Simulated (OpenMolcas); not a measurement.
# Rh³⁺ among point charges: CASSCF and CASPT2 levels and susceptibility, part 2 of 2

How does a field of 4 point charges split the states of Rh³⁺, and what χT follows?

OpenMolcas 26.06; ANO-RCC-VDZP, DKH2, active space 6 electrons in 5 orbitals (4d), orbitals: per spin and parity. Surroundings: 4 point charges of -1.62 e arranged as a tetrahedron (Td), 1.83 Å from the ion. The steps go on from the part before.

### 7 CASPT2: IPEA 0.25, imaginary shift 0.1 (closed shells correlated: 4s 4p)

File a.inp:

```
>>> COPY JOB001 $Project.JobIph
&CASPT2
Multistate=5 1 2 3 4 5
NoMult
Frozen=14
IPEA=0.25
Imaginary=0.1
MaxIter=60
WThr=0.0 0.3 0.05
PrWF=0.5
NoMix
>>> COPY JOB002 $Project.JobIph
&CASPT2
Multistate=45 1 2 3 4 5 6 7 8 9 10 11 12 13 14 15 16 17 18 19 20 21 22
23 24 25 26 27 28 29 30 31 32 33 34 35 36 37 38 39 40 41 42 43 44 45
NoMult
Frozen=14
IPEA=0.25
Imaginary=0.1
MaxIter=60
WThr=0.0 0.3 0.05
PrWF=0.5
NoMix
>>> COPY JOB003 $Project.JobIph
&CASPT2
Multistate=50 1 2 3 4 5 6 7 8 9 10 11 12 13 14 15 16 17 18 19 20 21 22
23 24 25 26 27 28 29 30 31 32 33 34 35 36 37 38 39 40 41 42 43 44 45 46
47 48 49 50
NoMult
Frozen=14
IPEA=0.25
Imaginary=0.1
MaxIter=60
WThr=0.0 0.3 0.05
PrWF=0.5
NoMix
```

Standard output:

```text
Orbital specifications:
      -----------------------

      Symmetry species                           1
                                                 a
      Frozen orbitals                           14
      Inactive orbitals                          4
      Active orbitals                            5
      Secondary orbitals                        20
      Deleted orbitals                           0
      Number of basis functions                 43
Type of calculation                        SS-CASPT2
      Fock operator                              state-specific
      IPEA shift                                 0.25
      Real shift                                 0.00
      Imaginary shift                            0.10
      The input orbitals will be transformed to quasi-canonical
Reference energy:       -4784.1868437619
      E2 (Non-variational):      -0.2805045167
      Shift correction:          -0.0001455325
      E2 (Variational):          -0.2806500492
      Total energy:           -4784.4674938110
      Residual norm:              0.0000007454
      Reference weight:           0.94380
      Contributions to the CASPT2 correlation energy
      Active & Virtual Only:         -0.0901646251
      One Inactive Excited:          -0.1300855241
      Two Inactive Excited:          -0.0602543676
Reference energy:       -4784.1868437618
      E2 (Non-variational):      -0.2805011547
      Shift correction:          -0.0001453271
      E2 (Variational):          -0.2806464818
      Total energy:           -4784.4674902436
      Residual norm:              0.0000007429
      Reference weight:           0.94381
      Contributions to the CASPT2 correlation energy
      Active & Virtual Only:         -0.0901610735
      One Inactive Excited:          -0.1300856973
      Two Inactive Excited:          -0.0602543838
::    CASPT2 Root  1     Total energy:  -4784.46749381
::    CASPT2 Root  2     Total energy:  -4784.46749024
::    CASPT2 Root  3     Total energy:  -4784.44972027
::    CASPT2 Root  4     Total energy:  -4784.44906083
::    CASPT2 Root  5     Total energy:  -4784.44972026
Orbital specifications:
      -----------------------

      Symmetry species                           1
                                                 a
      Frozen orbitals                           14
      Inactive orbitals                          4
      Active orbitals                            5
      Secondary orbitals                        20
      Deleted orbitals                           0
      Number of basis functions                 43
Type of calculation                        SS-CASPT2
      Fock operator                              state-specific
      IPEA shift                                 0.25
      Real shift                                 0.00
      Imaginary shift                            0.10
      The input orbitals will be transformed to quasi-canonical
Reference energy:       -4784.1086895526
      E2 (Non-variational):      -0.2833833000
      Shift correction:          -0.0001415360
      E2 (Variational):          -0.2835248360
      Total energy:           -4784.3922143887
      Residual norm:              0.0000001458
      Reference weight:           0.94399
      Contributions to the CASPT2 correlation energy
      Active & Virtual Only:         -0.0889526913
      One Inactive Excited:          -0.1352205740
      Two Inactive Excited:          -0.0592100347
Reference energy:       -4784.1086895526
      E2 (Non-variational):      -0.2833976257
      Shift correction:          -0.0001415804
      E2 (Variational):          -0.2835392061
      Total energy:           -4784.3922287587
      Residual norm:              0.0000001460
      Reference weight:           0.94398
      Contributions to the CASPT2 correlation energy
      Active & Virtual Only:         -0.0889551443
      One Inactive Excited:          -0.1352323327
      Two Inactive Excited:          -0.0592101487
::    CASPT2 Root  1     Total energy:  -4784.39221439
::    CASPT2 Root  2     Total energy:  -4784.39222876
::    CASPT2 Root  3     Total energy:  -4784.39227520
::    CASPT2 Root  4     Total energy:  -4784.38421680
::    CASPT2 Root  5     Total energy:  -4784.38439270
::    CASPT2 Root  6     Total energy:  -4784.38273455
::    CASPT2 Root  7     Total energy:  -4784.38273924
::    CASPT2 Root  8     Total energy:  -4784.38321323
::    CASPT2 Root  9     Total energy:  -4784.37987509
::    CASPT2 Root 10     Total energy:  -4784.37989141
::    CASPT2 Root 11     Total energy:  -4784.37992902
::    CASPT2 Root 12     Total energy:  -4784.37617516
::    CASPT2 Root 13     Total energy:  -4784.36653856
::    CASPT2 Root 14     Total energy:  -4784.36653169
::    CASPT2 Root 15     Total energy:  -4784.36647459
::    CASPT2 Root 16     Total energy:  -4784.36884028
::    CASPT2 Root 17     Total energy:  -4784.36438911
::    CASPT2 Root 18     Total energy:  -4784.36427372
::    CASPT2 Root 19     Total energy:  -4784.36421312
::    CASPT2 Root 20     Total energy:  -4784.36143318
::    CASPT2 Root 21     Total energy:  -4784.36111143
::    CASPT2 Root 22     Total energy:  -4784.35899112
::    CASPT2 Root 23     Total energy:  -4784.35902772
::    CASPT2 Root 24     Total energy:  -4784.35887019
::    CASPT2 Root 25     Total energy:  -4784.34999047
::    CASPT2 Root 26     Total energy:  -4784.34951901
::    CASPT2 Root 27     Total energy:  -4784.34967059
::    CASPT2 Root 28     Total energy:  -4784.34794009
::    CASPT2 Root 29     Total energy:  -4784.34793333
::    CASPT2 Root 30     Total energy:  -4784.34785633
Orbital specifications:
      -----------------------

      Symmetry species                           1
                                                 a
      Frozen orbitals                           14
      Inactive orbitals                          4
      Active orbitals                            5
      Secondary orbitals                        20
      Deleted orbitals                           0
      Number of basis functions                 43
Type of calculation                        SS-CASPT2
      Fock operator                              state-specific
      IPEA shift                                 0.25
      Real shift                                 0.00
      Imaginary shift                            0.10
      The input orbitals will be transformed to quasi-canonical
Reference energy:       -4784.0645635933
      E2 (Non-variational):      -0.2863837358
      Shift correction:          -0.0001456487
      E2 (Variational):          -0.2865293845
      Total energy:           -4784.3510929778
      Residual norm:              0.0000001511
      Reference weight:           0.94268
      Contributions to the CASPT2 correlation energy
      Active & Virtual Only:         -0.0874014507
      One Inactive Excited:          -0.1428417055
      Two Inactive Excited:          -0.0561405795
Reference energy:       -4784.0645635933
      E2 (Non-variational):      -0.2861575869
      Shift correction:          -0.0001456775
      E2 (Variational):          -0.2863032645
      Total energy:           -4784.3508668578
      Residual norm:              0.0000001567
      Reference weight:           0.94274
      Contributions to the CASPT2 correlation energy
      Active & Virtual Only:         -0.0873304626
      One Inactive Excited:          -0.1427222396
      Two Inactive Excited:          -0.0561048847
::    CASPT2 Root  1     Total energy:  -4784.35109298
::    CASPT2 Root  2     Total energy:  -4784.35086686
::    CASPT2 Root  3     Total energy:  -4784.34998989
::    CASPT2 Root  4     Total energy:  -4784.35049059
::    CASPT2 Root  5     Total energy:  -4784.35054144
::    CASPT2 Root  6     Total energy:  -4784.34278078
::    CASPT2 Root  7     Total energy:  -4784.34258996
::    CASPT2 Root  8     Total energy:  -4784.34289786
::    CASPT2 Root  9     Total energy:  -4784.34253511
::    CASPT2 Root 10     Total energy:  -4784.34213941
::    CASPT2 Root 11     Total energy:  -4784.33859395
::    CASPT2 Root 12     Total energy:  -4784.33921227
::    CASPT2 Root 13     Total energy:  -4784.33857834
::    CASPT2 Root 14     Total energy:  -4784.32712743
::    CASPT2 Root 15     Total energy:  -4784.32694671
::    CASPT2 Root 16     Total energy:  -4784.32680517
::    CASPT2 Root 17     Total energy:  -4784.32730657
::    CASPT2 Root 18     Total energy:  -4784.32726236
::    CASPT2 Root 19     Total energy:  -4784.31886448
::    CASPT2 Root 20     Total energy:  -4784.31056545
::    CASPT2 Root 21     Total energy:  -4784.30968150
::    CASPT2 Root 22     Total energy:  -4784.31064744
::    CASPT2 Root 23     Total energy:  -4784.32286492
::    CASPT2 Root 24     Total energy:  -4784.32296092
::    CASPT2 Root 25     Total energy:  -4784.29356031
::    CASPT2 Root 26     Total energy:  -4784.30435802
::    CASPT2 Root 27     Total energy:  -4784.30441003
::    CASPT2 Root 28     Total energy:  -4784.30446782
::    CASPT2 Root 29     Total energy:  -4784.28815238
::    CASPT2 Root 30     Total energy:  -4784.28820710
```

Time for this run: 7.9 s (1 thread of Arm Neoverse V2, shared host).

SS-CASPT2: lowest energy less the reference's lowest, -0.2806 hartree; reference weights 0.931 to 0.944.

Spin-free states, with their symmetry labels:

| state | degeneracy | E (cm-1) | free-ion L (%) |
| --- | --- | --- | --- |
| 5E | 2 | 0 | D (100) |
| 5T2 | 3 | 3949 | D (100) |
| 3T1 | 3 | 16516 | H (69) |
| 3E | 2 | 18257 | H (96) |
| 3T1 | 3 | 18567 | H (43) |
| 3T2 | 3 | 19225 | H (66) |
| 3A2 | 1 | 20042 | F (100) |
| 3A1 | 1 | 21652 | G (100) |
| 3T1 | 3 | 22162 | H (67) |
| 3T2 | 3 | 22650 | F (56) |
| 3E | 2 | 23313 | G (91) |
| 3T1 | 3 | 23819 | G (68) |
| 1E | 2 | 25571 | I (88) |
| 1T2 | 3 | 25712 | I (64) |
| 3T1 | 3 | 25847 | F (43) |
| 3T2 | 3 | 26245 | G (86) |
| 1A2 | 1 | 27371 | I (99) |
| 1T2 | 3 | 27394 | G (49) |
| 1A1 | 1 | 27512 | I (49) |
| 1T1 | 3 | 28246 | I (58) |
| 3E | 2 | 28313 | D (94) |
| 3T2 | 3 | 29487 | D (96) |
| 1E | 2 | 30772 | G (92) |
| 1T2 | 3 | 30843 | I (84) |

With spin-orbit coupling:

```tsv
E (cm-1)	Degeneracy	Label	2S+1
0	1	A1	5
120	3	T1	5
220	2	E	5
470	3	T2	5
800	1	A2	5
3640	3	T2	5
4450	3	T1	5
4570	2	E	5
5360	3	T2	5
5550	3	T1	5
5710	1	A1	5
16320	3	T2	3
16520	2	E	3
16850	1	A1	3
16950	3	T1	3
18060	3	T2	3
18410	2	E	3
18530	3	T2	3
18700	3	T1	3
19220	2	E	3
19280	1	A2	3
19560	3	T2	3
20120	3	T1	3
20510	3	T1	3
```

Powder χT (cm³ K/mol): 0.11 at 2 K, 0.27 at 5 K, 0.55 at 10 K, 1.09 at 20 K, 2.54 at 50 K, 3.59 at 100 K, 3.92 at 150 K, 4.07 at 200 K, 4.14 at 250 K, 4.19 at 300 K.

### 8 The methods side by side

A. CASSCF
B. SS-CASPT2, IPEA 0.25, imaginary shift 0.1 (closed shells correlated: 4s 4p)

| method | ground state | first state of that spin (cm-1) | first gap with spin-orbit (cm-1) | χT at 300 K |
| --- | --- | --- | --- | --- |
| A | 5E | 5T2 3960 | 118.6 | 4.19 |
| B | 5E | 5T2 3949 | 118.4 | 4.19 |

### 9 Outcome

The summary covers parts 1 to 2.

```
                                            quantity                                                                        value
                                              method  SS-CASPT2, IPEA 0.25, imaginary shift 0.1 (closed shells correlated: 4s 4p)
                              spin-free ground state                                               5E, 2-fold in its orbital part
first state of the same spin within the active space                                                             5T2 at 3950 cm⁻¹
                                        lowest level                                                                    1-fold A1
                                          next level                                                                   118.4 cm⁻¹
                                         χT at 300 K                                                               4.19 cm³ K/mol
                           effective moment at 300 K                                                                      5.79 μB
```

Cost by method:

| method | time of its own steps | time with the reference |
| --- | --- | --- |
| A. CASSCF | 21 s | 21 s |
| B. SS-CASPT2, IPEA 0.25, imaginary shift 0.1, +4s 4p | 7.9 s | 29 s |

Times are of one thread on a shared host.

**Reading.** The spin-free ground state (5E) comes to 100 % from free-ion D terms and keeps the highest spin of the shell. χT at 300 K is 4.19, against 3.01 cm³ K/mol for the spin alone, so orbital moment adds to it. An active space of the d shell alone favours high spin; real ions in strong fields can be low spin. CASPT2 does not keep the components of a term degenerate, and the means are used. An orbital doublet at a regular site is open to a Jahn-Teller distortion, which this geometry leaves out. The field of point charges can differ much from that of real complexes. This is an electrostatic model: the charges have no orbitals.
